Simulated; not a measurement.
**InP: energy over the lattice constants a and c**

How does the energy of InP (P6_3mc, No. 186; 4 atoms in the cell) change over two coordinates at once? A grid of runs gives the map.

Program: an electronic-structure code. Level of theory: DFT PBE, scalar-relativistic, plane waves, PAW. These are calculated values, not measurements.

1 further run of the same task is left out (set aside as unsound or not needed).

### 1 The structure to begin with

It takes space group P6_3mc (No. 186, hexagonal). The conventional cell has a = 4.208 Å, b = 4.208 Å, c = 6.902 Å, α = 90.00°, β = 90.00°, γ = 120.00°. In (site symmetry 3m) is surrounded by 4 P at 2.58 to 2.59 Å. P (site symmetry 3m) has 4 In at 2.58 to 2.59 Å as nearest neighbours.

As a file:

```xyz
4
Lattice="4.2077 0.0000 0.0000 -2.1038 3.6440 0.0000 0.0000 0.0000 6.9024" Properties=species:S:1:pos:R:3 pbc="T T T"
In    2.1038    1.2147    3.4519
In    0.0000    2.4293    0.0007
P     2.1038    1.2147    6.0389
P     0.0000    2.4293    2.5877
```

It goes back to an entry of the Materials Project, which need not be the stable form.

It is the result of an earlier relaxation at this level (volume 26.46 Å³/atom; gap on the mesh: 0.50 eV).

### 2 Setting up the map

The energy is mapped over the lattice constants a and c of the conventional cell.

First coordinate, lattice constant a (and b): 5 values from 3.997 to 4.418 Å. Second coordinate, lattice constant c: 5 values from 6.557 to 7.247 Å.

Nothing else is relaxed (fractional coordinates fixed). Energies count from the relaxed crystal. Points are written as (first, second).

Below, 8 of the grid's runs; all are launched alike.

### 3 The run at (4.208 Å, 7.247 Å)

input.yaml

```yaml
crystal:
  lattice:
    - [4.2076724445, 0.0, 0.0]
    - [-2.1038362222, 3.6439512277, 0.0]
    - [0.0, 0.0, 7.2475]
  atoms:
    - { symbol: In, position: [0.6666666667, 0.3333333333, 0.5000998319] }
    - { symbol: In, position: [0.3333333333, 0.6666666667, 9.98319e-05] }
    - { symbol: P, position: [0.6666666667, 0.3333333333, 0.8749011681] }
    - { symbol: P, position: [0.3333333333, 0.6666666667, 0.3749011681] }
basis:
  ecutwfc: 420
kpoints:
  mp_grid: { grid: [9, 9, 6] }
hamiltonian:
  xc: pbe
  pseudopotentials: { kind: paw, paw: { folder: soft_1 } }
scf:
  occupations: { method: gaussian, width: 0.05 }
output:
  forces: true
  stress: true
  eigenvalues: true
  write_density: true
  write_potential: true
  elf: true
  volumetric_format: npy
```

Started as:

```console
$ dft run input.yaml --threads 1 --pin off --max-ram 2048MiB --backend cpu --events-out ev --progress --plain --runs-dir out
```

Log, cut to the lines that bear on the results:

```text
Warning: RAYON_NUM_THREADS=1 ignored (pool sized by the plan → 1); use --threads N
[...]
Pseudopotentials: kind: paw
Pseudopotential: In, paw, valence charge 13, recommended cutoff 420 eV (normal), <dir>
Pseudopotential: P, paw, valence charge 5, recommended cutoff 420 eV (normal), <dir>
Functional definition: PBE
[...]
Crystal: 4 atoms, lattice volume = 111.123 Å³
Basis set: ecut = 420 eV, 2095 PW (Γ), exchange–correlation on 60×60×100 points (8 copies of the dense FFT grid, shifted against one another)
Bands: 22, of which v1, the nominal top of the filled ones, is band 18 counted from 1 (17 counted from 0)
Symmetry: 12 space group operations
Space group: P63mc (ITA 186), of the structure as read, at distance tolerance 4.8e-5 Å
k-points: 48 of 486 (time reversal used)
[...]
SCF iter   1: F=—  HF=-12708.430272 eV  |F-HF|=—  |Δ(HF+E_count)|=         —  Δρ=3.15e-2  dr2=1.65e0  ethr=3.10e-3  ⟨swp⟩=6.7  Hψ=5626  notcnv=0
[...]
SCF iter   8: F=-12708.030735 eV  HF=-12708.030735 eV  |F-HF|=3.18e-8  |Δ(HF+E_count)|=   9.05e-7  Δρ=2.83e-6  dr2=1.36e-8  ethr=2.78e-10  ⟨swp⟩=13.4  Hψ=8848  notcnv=0
[...]
SCF converged after 8 iterations
Free energy (F): -12708.030735 eV
[...]
E sigma→0 (E₀):  -12708.030732 eV
Entropy (-TS):   -0.000006 eV (-0.002 meV/atom)
Fermi energy:    6.009351 eV
[...]
--- Forces (eV/Å), atoms counted from 1 ---
  atom   1  In    -0.00000000    -0.00000000     0.21539013
  atom   2  In     0.00000000     0.00000000     0.21539013
  atom   3  P      0.00000000    -0.00000000    -0.21540239
  atom   4  P      0.00000000     0.00000000    -0.21540239
[...]
--- Stress (GPa, compression-positive) ---
       -0.783597      -0.000000      -0.000000
       -0.000000      -0.783597       0.000000
       -0.000000       0.000000      -5.542985
  P = ⅓ Tr σ = -2.3701 GPa (-23.701 kbar)
--- Band table (eV; the first three rows and the last of 48) ---
  k-point 0: bands = ["-8.2484", "-8.1922", "-8.1922", "-8.1824", "-8.1786", "-8.1786", "-8.0900", "-8.0900", "-8.0714", "-8.0714", "-5.0570", "-3.8226", "0.6532", "5.1571", "5.1571", "5.6499", "5.9142", "5.9142", "6.0960", "7.2431", "9.7585", "10.0282"]
[...]
```

It took 29 s on 1 thread of Arm Neoverse N1, shared host; peak memory 0.36 GiB.

Density in a lattice plane of the grid's cell (edges 4.21 and 7.25 Å, at 0.333 of the third edge), which holds In and P.

Values in e/Å³, 12 rows by 6 columns:
```
0.22 0.14 0.23 0.68 0.31 0.67
0.15 0.06 0.15 0.61 0.33 0.60
0.07 0.03 0.07 0.32 0.60 0.32
0.05 0.02 0.05 0.19 0.36 0.19
0.09 0.05 0.09 0.67 3.43 0.72
0.18 0.13 0.19 2.21 9.93 2.31
0.22 0.22 0.22 0.69 3.42 0.73
0.15 0.19 0.15 0.14 0.20 0.14
0.07 0.10 0.07 0.04 0.03 0.04
0.05 0.07 0.05 0.03 0.02 0.03
0.09 0.12 0.09 0.08 0.09 0.08
0.18 0.21 0.19 0.32 0.46 0.32
```
Columns run along the first of these edges and rows up along the second, over one cell in 6 and 12 even steps from the bottom left corner. Atoms in the plane (fractional): In at (0.67, 0.50), P at (0.67, 0.87).

ELF in the same plane.

Values, 12 rows by 6 columns:
```
0.55 0.21 0.54 0.83 0.04 0.83
0.54 0.13 0.53 0.77 0.09 0.75
0.29 0.04 0.29 0.79 0.89 0.78
0.12 0.02 0.12 0.34 0.34 0.34
0.20 0.14 0.20 0.25 0.13 0.24
0.33 0.47 0.34 0.19 0.00 0.18
0.54 0.66 0.54 0.23 0.14 0.23
0.53 0.62 0.53 0.23 0.22 0.23
0.29 0.45 0.29 0.09 0.06 0.08
0.12 0.21 0.12 0.04 0.02 0.03
0.20 0.21 0.20 0.30 0.36 0.29
0.33 0.22 0.34 0.76 0.72 0.76
```
Columns run along the first of these edges and rows up along the second, over one cell in 6 and 12 even steps from the bottom left corner. Atoms in the plane (fractional): In at (0.67, 0.50), P at (0.67, 0.87).

Both are smooth fields of the valence electrons: close to the nuclei they are not physical.

Outside the cores ELF peaks at 0.90 on the P–In line, 0.9 Å from P; 0.89 in the shell around P, 0.9 Å from P.

On the map this point reads 25 meV/atom.

### 4 The run at (4.418 Å, 6.902 Å)

input.yaml: that of step 3 with these lines changed.

```diff
@@ -2,5 +2,5 @@
   lattice:
-    - [4.2076724445, 0.0, 0.0]
-    - [-2.1038362222, 3.6439512277, 0.0]
-    - [0.0, 0.0, 7.2475]
+    - [4.4181, 0.0, 0.0]
+    - [-2.20905, 3.8261868365, 0.0]
+    - [0.0, 0.0, 6.9024212225]
   atoms:
@@ -23,5 +23 @@
   eigenvalues: true
-  write_density: true
-  write_potential: true
-  elf: true
-  volumetric_format: npy
```

Started as:

```console
$ dft run input.yaml --threads 1 --pin off --max-ram 2048MiB --backend cpu --events-out ev --progress --plain --runs-dir out
```

Log, cut to the lines that bear on the results:

```text
[...]
SCF converged after 8 iterations
Free energy (F): -12707.905230 eV
[...]
E sigma→0 (E₀):  -12707.905149 eV
Entropy (-TS):   -0.000161 eV (-0.040 meV/atom)
Fermi energy:    5.347112 eV
[...]
--- Forces (eV/Å), atoms counted from 1 ---
  atom   1  In    -0.00000000    -0.00000000    -0.28812414
  atom   2  In     0.00000000     0.00000000    -0.28812414
  atom   3  P     -0.00000000    -0.00000000     0.28811501
  atom   4  P      0.00000000     0.00000000     0.28811501
[...]
--- Stress (GPa, compression-positive) ---
       -5.926394      -0.000000       0.000000
        0.000000      -5.926394      -0.000000
       -0.000000      -0.000000      -1.247119
  P = ⅓ Tr σ = -4.3666 GPa (-43.666 kbar)
--- Band table (eV; the first three rows and the last of 48) ---
  k-point 0: bands = ["-8.7657", "-8.6875", "-8.6627", "-8.6627", "-8.6468", "-8.6468", "-8.5946", "-8.5946", "-8.5696", "-8.5696", "-5.3181", "-3.8408", "0.2105", "4.3490", "4.3490", "5.2521", "5.3254", "5.3254", "5.3422", "5.9797", "9.0925", "9.0925"]
[...]
```

It took 22 s on 1 thread of Arm Neoverse N1, shared host; peak memory 0.36 GiB.

Energy on the map's scale: 56 meV/atom.

### 5 Grid point (4.418 Å, 7.247 Å)

input.yaml: that of step 4 with these lines changed.

```diff
@@ -4,3 +4,3 @@
     - [-2.20905, 3.8261868365, 0.0]
-    - [0.0, 0.0, 6.9024212225]
+    - [0.0, 0.0, 7.2475]
   atoms:
```

Started as:

```console
$ dft run input.yaml --threads 1 --pin off --max-ram 2048MiB --backend cpu --events-out ev --progress --plain --runs-dir out
```

Log, cut to the lines that bear on the results:

```text
Warning: RAYON_NUM_THREADS=1 ignored (pool sized by the plan → 1); use --threads N
[...]
Pseudopotentials: kind: paw
Pseudopotential: In, paw, valence charge 13, recommended cutoff 420 eV (normal), <dir>
Pseudopotential: P, paw, valence charge 5, recommended cutoff 420 eV (normal), <dir>
Functional definition: PBE
[...]
Crystal: 4 atoms, lattice volume = 122.515 Å³
Basis set: ecut = 420 eV, 2407 PW (Γ), exchange–correlation on 60×60×100 points (8 copies of the dense FFT grid, shifted against one another)
Bands: 22, of which v1, the nominal top of the filled ones, is band 18 counted from 1 (17 counted from 0)
Symmetry: 12 space group operations
Space group: P63mc (ITA 186), of the structure as read, at distance tolerance 5.0e-5 Å
k-points: 48 of 486 (time reversal used)
[...]
SCF iter   1: F=—  HF=-12708.092185 eV  |F-HF|=—  |Δ(HF+E_count)|=         —  Δρ=2.81e-2  dr2=1.48e0  ethr=3.10e-3  ⟨swp⟩=6.5  Hψ=5517  notcnv=0
[...]
SCF iter   8: F=-12707.763938 eV  HF=-12707.763938 eV  |F-HF|=3.19e-8  |Δ(HF+E_count)|=   9.04e-7  Δρ=2.56e-6  dr2=1.37e-8  ethr=2.78e-10  ⟨swp⟩=8.1  Hψ=5485  notcnv=0
[...]
SCF converged after 8 iterations
Free energy (F): -12707.763938 eV
[...]
E sigma→0 (E₀):  -12707.763856 eV
Entropy (-TS):   -0.000165 eV (-0.041 meV/atom)
Fermi energy:    4.833844 eV
[...]
--- Forces (eV/Å), atoms counted from 1 ---
  atom   1  In     0.00000000    -0.00000000    -0.02254873
  atom   2  In     0.00000000     0.00000000    -0.02254873
  atom   3  P      0.00000000    -0.00000000     0.02254058
  atom   4  P      0.00000000     0.00000000     0.02254058
[...]
--- Stress (GPa, compression-positive) ---
       -6.096557       0.000000       0.000000
        0.000000      -6.096557      -0.000000
        0.000000      -0.000000      -6.078561
  P = ⅓ Tr σ = -6.0906 GPa (-60.906 kbar)
--- Band table (eV; the first three rows and the last of 48) ---
[... band rows left out ...]
[...]
```

Run time: 23 s. Hardware: 1 thread of Arm Neoverse N1, shared host; peak memory 0.36 GiB.

Energy on the map's scale: 92 meV/atom.

### 6 Point (4.208 Å, 6.557 Å)

input.yaml: that of step 5 with these lines changed.

```diff
@@ -2,5 +2,5 @@
   lattice:
-    - [4.4181, 0.0, 0.0]
-    - [-2.20905, 3.8261868365, 0.0]
-    - [0.0, 0.0, 7.2475]
+    - [4.2076724445, 0.0, 0.0]
+    - [-2.1038362222, 3.6439512277, 0.0]
+    - [0.0, 0.0, 6.5573]
   atoms:
```

Started as:

```console
$ dft run input.yaml --threads 1 --pin off --max-ram 2048MiB --backend cpu --events-out ev --progress --plain --runs-dir out
```

Log, cut to the lines that bear on the results:

```text
[...]
SCF converged after 8 iterations
Free energy (F): -12707.988746 eV
[...]
E sigma→0 (E₀):  -12707.988746 eV
Fermi energy:    7.482077 eV
[...]
--- Forces (eV/Å), atoms counted from 1 ---
  atom   1  In    -0.00000000    -0.00000000    -0.60230125
  atom   2  In     0.00000000    -0.00000000    -0.60230125
  atom   3  P     -0.00000000     0.00000000     0.60230983
  atom   4  P      0.00000000     0.00000000     0.60230983
[...]
--- Stress (GPa, compression-positive) ---
        0.962139       0.000000       0.000000
        0.000000       0.962139       0.000000
        0.000000       0.000000       9.354414
  P = ⅓ Tr σ = 3.7596 GPa (37.596 kbar)
--- Band table (eV; the first three rows and the last of 48) ---
  k-point 0: bands = ["-7.3162", "-7.1742", "-7.1275", "-7.1275", "-7.0984", "-7.0984", "-7.0158", "-7.0158", "-6.9747", "-6.9747", "-4.4921", "-2.5066", "1.2628", "5.8412", "5.8412", "7.0443", "7.0566", "7.0566", "7.9055", "7.9479", "10.8288", "10.8288"]
[...]
```

Wall time 20 s (1 thread of Arm Neoverse N1, shared host); peak memory 0.34 GiB.

On the map this point reads 35 meV/atom.

### 7 The run at (4.208 Å, 7.075 Å)

input.yaml: that of step 6 with these lines changed.

```diff
@@ -4,3 +4,3 @@
     - [-2.1038362222, 3.6439512277, 0.0]
-    - [0.0, 0.0, 6.5573]
+    - [0.0, 0.0, 7.075]
   atoms:
```

Started as:

```console
$ dft run input.yaml --threads 1 --pin off --max-ram 2048MiB --backend cpu --events-out ev --progress --plain --runs-dir out
```

Log, cut to the lines that bear on the results:

```text
[...]
SCF converged after 8 iterations
Free energy (F): -12708.103415 eV
[...]
E sigma→0 (E₀):  -12708.103415 eV
Fermi energy:    6.341766 eV
[...]
--- Forces (eV/Å), atoms counted from 1 ---
  atom   1  In     0.00000000    -0.00000000     0.14569979
  atom   2  In    -0.00000000     0.00000000     0.14569979
  atom   3  P      0.00000000    -0.00000000    -0.14571098
  atom   4  P      0.00000000     0.00000000    -0.14571098
[...]
--- Stress (GPa, compression-positive) ---
       -0.425193       0.000000      -0.000000
        0.000000      -0.425193       0.000000
       -0.000000       0.000000      -3.149606
  P = ⅓ Tr σ = -1.3333 GPa (-13.333 kbar)
--- Band table (eV; the first three rows and the last of 48) ---
  k-point 0: bands = ["-8.0165", "-7.9398", "-7.9398", "-7.9351", "-7.9239", "-7.9239", "-7.8338", "-7.8338", "-7.8105", "-7.8105", "-4.9214", "-3.5271", "0.7908", "5.3212", "5.3212", "6.0131", "6.1751", "6.1751", "6.5034", "7.4142", "10.1983", "10.2129"]
[...]
```

Run time: 21 s. Hardware: 1 thread of Arm Neoverse N1, shared host; peak memory 0.35 GiB.

On the map this point reads 7 meV/atom.

### 8 Grid point (4.418 Å, 6.730 Å)

input.yaml: that of step 7 with these lines changed.

```diff
@@ -2,5 +2,5 @@
   lattice:
-    - [4.2076724445, 0.0, 0.0]
-    - [-2.1038362222, 3.6439512277, 0.0]
-    - [0.0, 0.0, 7.075]
+    - [4.4181, 0.0, 0.0]
+    - [-2.20905, 3.8261868365, 0.0]
+    - [0.0, 0.0, 6.7299]
   atoms:
```

Started as:

```console
$ dft run input.yaml --threads 1 --pin off --max-ram 2048MiB --backend cpu --events-out ev --progress --plain --runs-dir out
```

Log, cut to the lines that bear on the results:

```text
Warning: RAYON_NUM_THREADS=1 ignored (pool sized by the plan → 1); use --threads N
[...]
Pseudopotentials: kind: paw
Pseudopotential: In, paw, valence charge 13, recommended cutoff 420 eV (normal), <dir>
Pseudopotential: P, paw, valence charge 5, recommended cutoff 420 eV (normal), <dir>
Functional definition: PBE
[...]
Crystal: 4 atoms, lattice volume = 113.765 Å³
Basis set: ecut = 420 eV, 2249 PW (Γ), exchange–correlation on 60×60×90 points (8 copies of the dense FFT grid, shifted against one another)
Bands: 22, of which v1, the nominal top of the filled ones, is band 18 counted from 1 (17 counted from 0)
Symmetry: 12 space group operations
Space group: P63mc (ITA 186), of the structure as read, at distance tolerance 4.8e-5 Å
k-points: 48 of 486 (time reversal used)
[...]
SCF iter   1: F=—  HF=-12708.296189 eV  |F-HF|=—  |Δ(HF+E_count)|=         —  Δρ=3.10e-2  dr2=1.65e0  ethr=3.10e-3  ⟨swp⟩=6.9  Hψ=5632  notcnv=0
[...]
SCF iter   8: F=-12707.896935 eV  HF=-12707.896935 eV  |F-HF|=2.49e-8  |Δ(HF+E_count)|=   1.07e-6  Δρ=2.95e-6  dr2=1.53e-8  ethr=2.78e-10  ⟨swp⟩=8.6  Hψ=5616  notcnv=0
[...]
SCF converged after 8 iterations
Free energy (F): -12707.896935 eV
[...]
E sigma→0 (E₀):  -12707.896928 eV
Entropy (-TS):   -0.000015 eV (-0.004 meV/atom)
Fermi energy:    5.679584 eV
[...]
--- Forces (eV/Å), atoms counted from 1 ---
  atom   1  In    -0.00000000    -0.00000000    -0.55227251
  atom   2  In    -0.00000000     0.00000000    -0.55227251
  atom   3  P      0.00000000    -0.00000000     0.55227247
  atom   4  P     -0.00000000     0.00000000     0.55227247
[...]
--- Stress (GPa, compression-positive) ---
       -5.803691      -0.000000       0.000000
        0.000000      -5.803691      -0.000000
        0.000000      -0.000000       2.317213
  P = ⅓ Tr σ = -3.0967 GPa (-30.967 kbar)
--- Band table (eV; the first three rows and the last of 48) ---
[... band rows left out ...]
[...]
```

Wall time 24 s (1 thread of Arm Neoverse N1, shared host); peak memory 0.35 GiB.

On the map this point reads 58 meV/atom.

### 9 The run at (4.418 Å, 7.075 Å)

input.yaml: that of step 8 with these lines changed.

```diff
@@ -4,3 +4,3 @@
     - [-2.20905, 3.8261868365, 0.0]
-    - [0.0, 0.0, 6.7299]
+    - [0.0, 0.0, 7.075]
   atoms:
```

Started as:

```console
$ dft run input.yaml --threads 1 --pin off --max-ram 2048MiB --backend cpu --events-out ev --progress --plain --runs-dir out
```

Log, cut to the lines that bear on the results:

```text
[...]
SCF converged after 8 iterations
Free energy (F): -12707.856476 eV
[...]
E sigma→0 (E₀):  -12707.856396 eV
Entropy (-TS):   -0.000160 eV (-0.040 meV/atom)
Fermi energy:    5.074864 eV
[...]
--- Forces (eV/Å), atoms counted from 1 ---
  atom   1  In     0.00000000    -0.00000000    -0.11738325
  atom   2  In     0.00000000     0.00000000    -0.11738325
  atom   3  P     -0.00000000    -0.00000000     0.11737619
  atom   4  P     -0.00000000     0.00000000     0.11737619
[...]
--- Stress (GPa, compression-positive) ---
       -6.023430       0.000000      -0.000000
        0.000000      -6.023430       0.000000
       -0.000000       0.000000      -3.991007
  P = ⅓ Tr σ = -5.3460 GPa (-53.460 kbar)
--- Band table (eV; the first three rows and the last of 48) ---
  k-point 0: bands = ["-8.9784", "-8.9141", "-8.9030", "-8.9030", "-8.8899", "-8.8899", "-8.8362", "-8.8362", "-8.8155", "-8.8155", "-5.4430", "-4.1284", "0.0774", "4.1991", "4.1991", "4.9038", "5.0188", "5.0690", "5.0690", "5.8207", "8.9113", "8.9113"]
[...]
```

Wall time 23 s (1 thread of Arm Neoverse N1, shared host); peak memory 0.36 GiB.

Energy on the map's scale: 69 meV/atom.

### 10 Point (4.208 Å, 6.730 Å)

input.yaml: that of step 9 with these lines changed.

```diff
@@ -2,5 +2,5 @@
   lattice:
-    - [4.4181, 0.0, 0.0]
-    - [-2.20905, 3.8261868365, 0.0]
-    - [0.0, 0.0, 7.075]
+    - [4.2076724445, 0.0, 0.0]
+    - [-2.1038362222, 3.6439512277, 0.0]
+    - [0.0, 0.0, 6.7299]
   atoms:
```

Started as:

```console
$ dft run input.yaml --threads 1 --pin off --max-ram 2048MiB --backend cpu --events-out ev --progress --plain --runs-dir out
```

Log, cut to the lines that bear on the results:

```text
[...]
SCF converged after 8 iterations
Free energy (F): -12708.098088 eV
[...]
E sigma→0 (E₀):  -12708.098088 eV
Fermi energy:    7.085449 eV
[...]
--- Forces (eV/Å), atoms counted from 1 ---
  atom   1  In    -0.00000000    -0.00000000    -0.24174823
  atom   2  In    -0.00000000     0.00000000    -0.24174823
  atom   3  P      0.00000000    -0.00000000     0.24174519
  atom   4  P      0.00000000     0.00000000     0.24174519
[...]
--- Stress (GPa, compression-positive) ---
        0.439183       0.000000      -0.000000
       -0.000000       0.439183       0.000000
       -0.000000       0.000000       4.099189
  P = ⅓ Tr σ = 1.6592 GPa (16.592 kbar)
--- Band table (eV; the first three rows and the last of 48) ---
  k-point 0: bands = ["-7.5484", "-7.4287", "-7.4071", "-7.4071", "-7.3838", "-7.3838", "-7.2964", "-7.2964", "-7.2616", "-7.2616", "-4.6401", "-2.8710", "1.0931", "5.6631", "5.6631", "6.6974", "6.7452", "6.7452", "7.4232", "7.7663", "10.6118", "10.6118"]
[...]
```

It took 21 s on 1 thread of Arm Neoverse N1, shared host; peak memory 0.35 GiB.

That is 8 meV/atom from the zero.

### 11 Energy over the grid

25 points were computed. Energies in meV/atom, from the relaxed crystal:

| lattice constant c (Å) ↓, lattice constant a (and b) (Å) → | 3.997 | 4.103 | 4.208 | 4.313 | 4.418 |
| --- | --- | --- | --- | --- | --- |
| 7.247 | 86 | 35 | 25 | 46 | 92 |
| 7.075 | 76 | 21 | 7 | 25 | 69 |
| 6.902 | 78 | 18 | 0 | 15 | 56 |
| 6.730 | 96 | 30 | 8 | 20 | 58 |
| 6.557 | 133 | 62 | 35 | 44 | 79 |

On the same grid, band gap on the k-mesh (eV):

```
lattice constant c (Å) ↓, lattice constant a (and b) (Å) →  3.997  4.103  4.208  4.313  4.418
                                                     7.247   0.42   0.34   0.18   0.00   0.00
                                                     7.075   0.64   0.52   0.33   0.10   0.00
                                                     6.902   0.88   0.72   0.50   0.24   0.00
                                                     6.730   1.13   0.93   0.68   0.41   0.15
                                                     6.557   1.36   1.12   0.85   0.56   0.29
```

On the same grid, largest force on an atom (eV/Å):

```tsv
lattice constant c (Å) ↓, lattice constant a (and b) (Å) →	3.997	4.103	4.208	4.313	4.418
7.247	0.75	0.43	0.21	0.07	0.02
7.075	0.71	0.38	0.15	0.01	0.12
6.902	0.59	0.25	0.00	0.17	0.29
6.730	0.38	0.02	0.24	0.43	0.55
6.557	0.04	0.33	0.60	0.80	0.93
```

### 12 What came out

| quantity | value |
| --- | --- |
| lowest point | (4.208 Å, 6.902 Å), 0 meV/atom |
| highest computed point | (3.997 Å, 6.557 Å), 133 meV/atom above the lowest |
| band gap on the k-mesh (eV) | 0.00 at (4.313 Å, 7.247 Å) to 1.36 at (3.997 Å, 6.557 Å); 0.50 at the lowest point |
| largest force on an atom (eV/Å) | 0.00 at (4.208 Å, 6.902 Å) to 0.93 at (4.418 Å, 6.557 Å); 0.00 at the lowest point |
| time for all points | 9 min on 1 thread, shared host |

What this shows: The lowest computed point is at (4.208 Å, 6.902 Å), which is the relaxed crystal itself. The grid shows no other well, apart from its symmetry copies. The highest computed point, (3.997 Å, 6.557 Å), lies 133 meV/atom above the lowest. Round the minimum the valley is somewhat tilted: raising lattice constant a (and b) shifts the best value of lattice constant c downwards (coupling k₁₂/√(k₁₁k₂₂) about 0.2). The gap closes in part of the range. With the other coordinates free, the energies away from the reference would be the same or lower.

The gaps are Kohn-Sham values of a semilocal functional, not quasiparticle or optical gaps. Such gaps usually fall short of the measured ones. Counted by bands, a gap of 0.02 eV stays open on the mesh in one run that reads as metallic: the smearing reaches across it.
